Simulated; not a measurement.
# BaTiO3: magnetic order and moments, part 2 of 2

This session on BaTiO3 sets out to find which magnetic order is lowest.

DFT LDA, scalar-relativistic, plane waves, PAW for the base; runs at other levels say so in their headings and inputs. The steps go on from the part before.

### 4 Magnetic start with r2SCAN: large parallel starting moments

File input.yaml:

```yaml
crystal:
  lattice:
    - [2.8276681575, 1.6325549719, 2.317731608]
    - [-2.8276681575, 1.6325549719, 2.317731608]
    - [0.0, -3.2651099438, 2.317731608]
  atoms:
    - { symbol: Ba, position: [0.0, 0.0, 0.0] }
    - { symbol: Ti, position: [0.514, 0.514, 0.514], spin: 2.5 }
    - { symbol: O, position: [0.4916, 0.4916, 0.9815] }
    - { symbol: O, position: [0.4916, 0.9815, 0.4916] }
    - { symbol: O, position: [0.9815, 0.4916, 0.4916] }
basis:
  ecutwfc: 500
kpoints:
  mp_grid: { grid: [6, 6, 6] }
hamiltonian:
  xc: r2scan
scf:
  occupations: { method: gaussian, width: 0.02 }
output:
  forces: true
  stress: true
  eigenvalues: true
  populations: true
magnetization:
  spin_polarized: true
```

Run with:

```sh
dft run input.yaml --threads 1 --pin off --max-ram 2560MiB --backend cpu --events-out ev --progress --plain --runs-dir out
```

Output:

```text
Warning: where an SCF of this run starts from atoms to list the orders of its open shells, Ti (site 1, from 0) starts with 2.00 μB on its 3d shell, in the place of the 2.50 μB that the deck gives it: its open shells can hold no more by Hund's first rule. To start from spheres of the given moment, type scf.initial_density.shell_occupations: []
Warning: RAYON_NUM_THREADS=1 ignored (pool sized by the plan → 1); use --threads N
Engine: dft, x86_64-unknown-linux-gnu
Pseudopotentials: kind: paw
Pseudopotential: Ba, paw, valence charge 10, recommended cutoff 500 eV (meta_gga), Ba.paw
Pseudopotential: Ti, paw, valence charge 12, recommended cutoff 500 eV (meta_gga), Ti.paw
Pseudopotential: O, paw, valence charge 6, recommended cutoff 500 eV (meta_gga), O.paw
Functional definition: r2SCAN
  parameter k0 = 0.174
  parameter k1 = 0.065
  parameter a1 = 4.9479
  exchange = r2scan_x(k0 = k0, k1 = k1, a1 = a1)
  correlation = r2scan_c
Crystal: 5 atoms, lattice volume = 64.196 Å³
Basis set: ecut = 500 eV, 1647 PW (Γ), exchange–correlation on 120×120×120 points (64 copies of the dense FFT grid, shifted against one another)
Bands: 27, of which v1, the nominal top of the filled ones, is band 20 counted from 1 (19 counted from 0)
Symmetry: 6 space group operations
Space group: R3m (ITA 160), of the structure as read, at distance tolerance 4.0e-5 Å
Magnetic group: BNS 160.65 (UNI 1295), of the structure as read, at distance tolerance 4.0e-5 Å
k-points: 32 of 216 (time reversal used)
Non-local potential: Ba, projectors of the file, l = 0: 3, l = 1: 2, l = 2: 2, l = 3: 2
Non-local potential: Ti, projectors of the file, l = 0: 3, l = 1: 2, l = 2: 3, l = 3: 1
Non-local potential: O, projectors of the file, l = 0: 2, l = 1: 2, l = 2: 1
PAW form: soft (Blöchl's): semilocal exchange-correlation on the pseudo side does not see the compensation charge
PAW frozen core: Ba, regenerated for the run's functional (the file was generated under x = pbe(κ = 0.804, μ = 0.2195149727645171), c = pbe(β = 0.06672455060314922))
PAW frozen core: Ti, regenerated for the run's functional (the file was generated under x = pbe(κ = 0.804, μ = 0.2195149727645171), c = pbe(β = 0.06672455060314922))
PAW frozen core: O, regenerated for the run's functional (the file was generated under x = pbe(κ = 0.804, μ = 0.2195149727645171), c = pbe(β = 0.06672455060314922))
PAW one-centre angular grid: Ba, 302 points (default); XC on 160 Gauss nodes
PAW one-centre angular grid: Ti, 590 points (default); XC on 160 Gauss nodes
PAW one-centre angular grid: O, 302 points (default); XC on 160 Gauss nodes
Initial density: superposition of atomic densities (chi_scale 0.1, normalization cell, long waves kept (reshape's long-wave potential 0.00 eV rms))
Starting moments: Σ|m| = 2.5 μB on 1 of 5 sites
Initial wavefunctions: pseudopotential atomic-orbital guess
Functional: x = r2scan, c = r2scan; τ floored in thin density (d = 2e-4 eV/Å³)
SCF iter   1: F=—  HF=-10182.360990 eV  |F-HF|=—  |Δ(HF+E_count)|=         —  Δρ=6.32e-2 (↑6.32e-2 ↓4.05e-2)  dr2=1.81e0  dr2_τ=1.22e-1  dr2_m=1.27e0  M=0.000 μB ∫|m|=0.836 μB  β_m=0.30  ethr=3.10e-3  ⟨swp⟩=8.0  Hψ=9498  notcnv=0
Mixer restart at iter 1: flushing history
preconditioner: auto → Resta (q_TF=auto, 2.521 Å⁻¹)  ε∞=4.6  [insulator: Δε(μ)=2.173 eV  Ē_g=13.391 eV  σ=0.020 eV  W_gap=1.00  n_scr=18 (ndim 8)  ℏωp=25.4 eV  f_vac=0.000  D(μ)=0.00/eV (n_scr^D=0)  ε∞_Penn≈4.6]
spin=Collinear: Resta preconditioning applied to the charge; magnetization (m = ρ↑ − ρ↓) channel mixes plain (no charge-response kernel on spin).
SCF iter   2: F=—  HF=-10182.996166 eV  |F-HF|=—  |Δ(HF+E_count)|=   6.35e-1  Δρ=4.45e-2 (↑4.45e-2 ↓3.09e-2)  dr2=9.30e-1  dr2_τ=1.28e-2  dr2_m=6.62e-1  M=0.000 μB ∫|m|=0.779 μB  β_m=0.30  ethr=3.10e-3  ⟨swp⟩=2.3  Hψ=2710  notcnv=0  defer=153  κ⁻¹=1.0e0(r=1)
SCF iter   3: F=—  HF=-10183.608488 eV  |F-HF|=—  |Δ(HF+E_count)|=   6.12e-1  Δρ=1.64e-2 (↑1.11e-2 ↓1.64e-2)  dr2=1.24e-1  dr2_τ=4.65e-3  dr2_m=7.50e-2  M=0.000 μB ∫|m|=0.474 μB  β_m=0.30  ethr=2.32e-3  ⟨swp⟩=3.7  Hψ=3713  notcnv=0  defer=158  κ⁻¹=6.9e-2(r=2)
SCF iter   4: F=—  HF=-10183.802244 eV  |F-HF|=—  |Δ(HF+E_count)|=         —  Δρ=1.44e-2 (↑8.50e-3 ↓1.44e-2)  dr2=5.28e-2  dr2_τ=2.53e-3  dr2_m=6.58e-2  M=0.000 μB ∫|m|=0.204 μB  β_m=0.30  ethr=3.10e-4  ⟨swp⟩=2.6  Hψ=2620  notcnv=0  defer=164
Mixer restart at iter 4: flushing history
SCF iter   5: F=—  HF=-10183.813170 eV  |F-HF|=—  |Δ(HF+E_count)|=   1.09e-2  Δρ=1.04e-2 (↑6.99e-3 ↓1.04e-2)  dr2=2.63e-2  dr2_τ=8.78e-4  dr2_m=3.88e-2  M=0.000 μB ∫|m|=0.164 μB  β_m=0.30  ethr=1.32e-4  ⟨swp⟩=2.2  Hψ=2278  notcnv=0  defer=164  κ⁻¹=1.0e0(r=1)
SCF iter   6: F=—  HF=-10183.828859 eV  |F-HF|=—  |Δ(HF+E_count)|=   1.57e-2  Δρ=3.02e-3 (↑3.02e-3 ↓1.63e-3)  dr2=2.89e-3  dr2_τ=9.27e-5  dr2_m=2.56e-3  M=0.000 μB ∫|m|=0.061 μB  β_m=0.30  ethr=6.57e-5  ⟨swp⟩=3.0  Hψ=3544  notcnv=0  defer=164  κ⁻¹=8.8e-3(r=2)
SCF iter   7: F=—  HF=-10183.830136 eV  |F-HF|=—  |Δ(HF+E_count)|=   1.28e-3  Δρ=1.25e-3 (↑1.25e-3 ↓9.32e-4)  dr2=4.50e-4  dr2_τ=2.58e-5  dr2_m=5.52e-4  M=0.000 μB ∫|m|=0.032 μB  β_m=0.30  ethr=7.24e-6  ⟨swp⟩=2.5  Hψ=3190  notcnv=0  defer=163  κ⁻¹=4.7e-3(r=3)
SCF iter   8: F=—  HF=-10183.830494 eV  |F-HF|=—  |Δ(HF+E_count)|=   3.57e-4  Δρ=6.15e-4 (↑3.70e-4 ↓6.15e-4)  dr2=4.60e-5  dr2_τ=5.70e-6  dr2_m=1.28e-4  M=0.000 μB ∫|m|=0.014 μB  β_m=0.30  ethr=1.13e-6  ⟨swp⟩=2.1  Hψ=3197  notcnv=0  defer=163  κ⁻¹=4.1e-4(r=4)
SCF iter   9: F=—  HF=-10183.830678 eV  |F-HF|=—  |Δ(HF+E_count)|=   1.85e-4  Δρ=1.52e-4 (↑1.52e-4 ↓1.06e-4)  dr2=4.42e-6  dr2_τ=3.99e-7  dr2_m=7.93e-6  M=0.000 μB ∫|m|=0.003 μB  β_m=0.30  ethr=1.15e-7  ⟨swp⟩=2.0  Hψ=3285  notcnv=0  defer=163  κ⁻¹=3.0e-5(r=5)
SCF iter  10: F=—  HF=-10183.830681 eV  |F-HF|=—  |Δ(HF+E_count)|=   2.57e-6  Δρ=8.10e-5 (↑8.10e-5 ↓5.90e-5)  dr2=2.18e-6  dr2_τ=1.40e-7  dr2_m=1.89e-6  M=0.000 μB ∫|m|=0.002 μB  β_m=0.30  ethr=1.10e-8  ⟨swp⟩=2.0  Hψ=2688  notcnv=0  defer=163  κ⁻¹=1.8e-5(r=6)
SCF iter  11: F=—  HF=-10183.830681 eV  |F-HF|=—  |Δ(HF+E_count)|=   6.66e-7  Δρ=2.45e-5 (↑1.99e-5 ↓2.45e-5)  dr2=3.34e-7  dr2_τ=1.27e-8  dr2_m=1.89e-7  M=0.000 μB ∫|m|=0.000 μB  β_m=0.30  ethr=5.45e-9  ⟨swp⟩=2.0  Hψ=3008  notcnv=0  defer=163  κ⁻¹=9.6e-7(r=7)
SCF iter  12: F=—  HF=-10183.830682 eV  |F-HF|=—  |Δ(HF+E_count)|=   4.99e-7  Δρ=8.66e-6 (↑8.66e-6 ↓8.12e-6)  dr2=3.92e-8  dr2_τ=2.37e-9  dr2_m=2.47e-8  M=0.000 μB ∫|m|=0.000 μB  β_m=0.30  ethr=8.35e-10  ⟨swp⟩=2.2  Hψ=2847  notcnv=0  defer=163  κ⁻¹=1.6e-7(r=8)
SCF iter  13: F=—  HF=-10183.830682 eV  |F-HF|=—  |Δ(HF+E_count)|=   4.70e-8  Δρ=4.28e-6 (↑4.28e-6 ↓4.17e-6)  dr2=2.35e-8  dr2_τ=5.69e-10  dr2_m=2.38e-9  M=0.000 μB ∫|m|=0.000 μB  β_m=0.30  ethr=9.81e-11  ⟨swp⟩=2.5  Hψ=2726  notcnv=0  defer=163  κ⁻¹=5.1e-8(r=8)
SCF iter  14: F=—  HF=-10183.830682 eV  |F-HF|=—  |Δ(HF+E_count)|=   1.01e-8  Δρ=6.98e-7 (↑6.98e-7 ↓4.74e-7)  dr2=3.92e-10  dr2_τ=1.92e-11  dr2_m=8.50e-11  M=0.000 μB ∫|m|=0.000 μB  β_m=0.30  ethr=5.88e-11  ⟨swp⟩=2.0  Hψ=2978  notcnv=0  defer=163  κ⁻¹=1.6e-7(r=8)
SCF iter  15: F=-10183.830682 eV  HF=-10183.830682 eV  |F-HF|=3.18e-9  |Δ(HF+E_count)|=   3.18e-9  Δρ=1.18e-6 (↑1.18e-6 ↓1.08e-6)  dr2=4.24e-9  dr2_τ=5.25e-11  dr2_m=4.37e-12  M=0.000 μB ∫|m|=0.000 μB  ethr=1.00e-12  ⟨swp⟩=8.3  Hψ=7575  notcnv=0
SCF 1 converged in 15 iterations: F = -10183.830682 eV  dr2 = 4.24e-9
WARN: the starting moments were not kept: the SCF closed with an absolute magnetisation of 3.9e-6 μB, where they sum to 2.5 μB in size (1 site). That is at most 0.1 of that sum. Measured as dr2_m measures the in/out step, that magnetisation stands 3.3e-12 eV from none, at or under the dr2_threshold of 1.0e-7 eV: it is no larger than a step whose dr2_m would equal this threshold. The system may hold no moment; this SCF shows only that its start led to no more than that. To try another start: raise the starting moments (crystal.atoms[].spin, magnetization.per_species, magnetization.initial_magnetization, or on a non-collinear deck that types none of these the spinor_matrix: blocks that start its atoms; where the total moment is fixed, keep their sum and leave initial_magnetization as it is; typed ones take the place of any that the run laid by itself, positive ones on a crystal's lanthanoids without a Hubbard term where scf.initial_density.shell_occupations: [] is typed) or, if the notice of its spin-set hold's release reads "site moments contracting" or "site moments show no strong build", lengthen the hold (scf.mixing.spin_hold: { on: { confirm: 4 } }). Each may lead to a state that holds a moment. A second SCF, from the converged charge density, with the starting moments and any scf.initial_density.shell_occupations laid on it anew, would have followed, and was not run: the deck does not ask for one (magnetization.retry_lost_moments is false, the default). To let it run, set magnetization.retry_lost_moments: true and run the deck again, where that key's refused combinations let it; where memory then withholds it, that run's warning says so.
this state was not tested for a lower state beside it, because the mixer in use, unlike msr1, does not test its closes by its own steps (another_mixer; see scf.mixing.algorithm and scf.lower_state_search)
SCF converged after 15 iterations
Magnetization: 0.0000 μB (20.0000 up, 20.0000 down)
Absolute magnetization: 0.0000 μB (∫|ρ↑−ρ↓|, with the PAW one-centre terms)
Spin contamination: 0.0000 ħ² per cell (⟨S²⟩ above its minimum at these occupations)
Per-site moments (μB) at R_I (Å): [(3.143307707560694e-8, 1.150077646703902), (6.996470246750036e-7, 0.7737503776574036), (-6.213656648134805e-7, 0.7737503776574036), (-6.213656648867844e-7, 0.7737503776574038), (-6.213656649480781e-7, 0.7737503776574038)]
Free energy (F): -10183.830682 eV
Harris-Foulkes:  -10183.830682 eV  (|F-HF|=3.18e-9)
Internal energy: -10183.830682 eV  (E = F + TS)
E sigma→0 (E₀):  -10183.830682 eV
Fermi energy:    11.306922 eV
--- Per-component energies (eV) ---
  E_band       = -173.566714
  E_kinetic    = 975.402289
  E_local      = -2117.834774  (includes V_loc(G=0)·N_el)
  E_nonlocal   = 199.858135
  E_hartree    = 829.235784
  E_xc         = -475.634755
  E_vxc        = -604.749253  (∫ρ·V_xc dr)
  E_paw        = -6785.421254  (= ΣΔE_a)
  E_vpaw       = -321.537944  (= ΣTr[D̂ρ^β])
  E_aug_tail   = 0.003066  (compensation charges beyond the density's cutoff)
  E_vtau       = 36.819126  (kinetic-family band-sum trace: ∫τ·v_τ [+ j·A + Jᵃ·Aᵃ] dr)
  E_ewald      = -2809.160310
  E_core_change = -0.278864  (= ΣΔE_core)
  E_smearing   = -0.000000  (= −TS)
  E_closure    = 0.000000  (closes the sum)
  Σ components = -10183.830682   (vs F -10183.830682, Δ=0.00e0)
--- Forces (eV/Å), atoms counted from 1 ---
  atom   1  Ba     0.00000000    -0.00000000     0.08864459
  atom   2  Ti    -0.00000000     0.00000000    -0.01251439
  atom   3  O      0.00000000    -0.10392192    -0.02541144
  atom   4  O     -0.08999902     0.05196096    -0.02541144
  atom   5  O      0.08999902     0.05196096    -0.02541144
  max |Σ_I F_I| component: 1.04e-4 eV/Å
--- Stress (GPa, compression-positive) ---
        1.928651      -0.000000      -0.000000
       -0.000000       1.928651      -0.000000
       -0.000000      -0.000000       1.770713
  P = ⅓ Tr σ = 1.8760 GPa (18.760 kbar)
--- Band table (eV; the first three rows and the last of 64) ---
  k-point 0 ↑: bands = ["-48.5757", "-23.7684", "-23.7684", "-23.7657", "-15.3713", "-7.8341", "-7.2146", "-7.2146", "-0.1461", "-0.1461", "-0.1453", "7.6826", "7.6826", "7.6911", "8.5881", "8.5881", "8.8073", "9.4560", "9.5661", "9.5661", "12.6916", "12.6916", "12.8158", "14.7692", "14.7692", "15.6527", "15.6527"]
  k-point 1 ↑: bands = ["-48.5755", "-23.7821", "-23.7679", "-23.7659", "-15.3392", "-7.8553", "-7.2070", "-7.1816", "-0.1051", "-0.1042", "-0.0476", "7.2254", "7.6088", "7.6236", "8.3236", "8.3565", "8.6579", "9.0261", "9.4399", "9.4723", "12.7342", "13.0534", "13.0855", "14.7665", "15.4148", "16.1306", "16.1688"]
  k-point 2 ↑: bands = ["-48.5750", "-23.8107", "-23.7668", "-23.7649", "-15.2733", "-7.9805", "-7.1919", "-7.0168", "-0.0201", "-0.0167", "0.1456", "6.3640", "7.3778", "7.3916", "7.9848", "8.0306", "8.3791", "8.4922", "9.1456", "9.2075", "12.7991", "13.7295", "13.8184", "14.7543", "16.2602", "17.1294", "17.4112"]
  k-point 31 ↓: bands = ["-48.5729", "-23.8198", "-23.8198", "-23.8166", "-15.0892", "-6.9847", "-6.9757", "-6.9757", "-0.8590", "-0.8590", "-0.8544", "5.5508", "6.1596", "6.1596", "7.5710", "7.5710", "7.6091", "9.9081", "9.9081", "9.9224", "14.6675", "14.8061", "14.8061", "17.2884", "17.2884", "17.5023", "18.5603"]
--- Löwdin populations: 5 sites ---
  site symbol       q [e]    m [muB]
     0     Ba      8.2160     0.0000
     1     Ti     10.7154     0.0000
     2      O      6.9098    -0.0000
     3      O      6.9098    -0.0000
     4      O      6.9098    -0.0000
  spilling = 0.008479 (of n_electrons = 40.000000)
```

Run time: 35 s. Hardware: 1 thread of Oxide Virtual Turin-like (Zen 5), shared host; peak memory 0.56 GiB.

Read-out: -2036.7661 eV/atom at zero smearing, pressure 1.88 GPa, largest force 0.107 eV/Å and a gap of 2.77 eV on the mesh. The moments have vanished. The log warns that the starting moments were lost; that the state wasn't tested for a lower one.

### 5 Which state is lowest with r2SCAN

All runs keep the base geometry. Energies are extrapolated to zero smearing. Site moments are spin moments in atom-centred spheres that scale with the neighbour distance.

```
                          start                    ends  energy above the lowest (meV/atom)  site moments (μB)  gap on the mesh (eV)  pressure (GPa)  CPU time
                        no spin  non-magnetic (imposed)                                0.00               none                  2.77             1.9      13 s
large parallel starting moments            non-magnetic                                0.00     none over 0.05                  2.77             1.9      35 s
```

### 6 Summary of results

What follows sums up all 2 parts.

```
                  quantity                                      value
magnetic state with r2SCAN  non-magnetic from all starts in the table
```

In words: All starts in the table with r2SCAN end without moments: as far as tried, the cell is non-magnetic at this level.
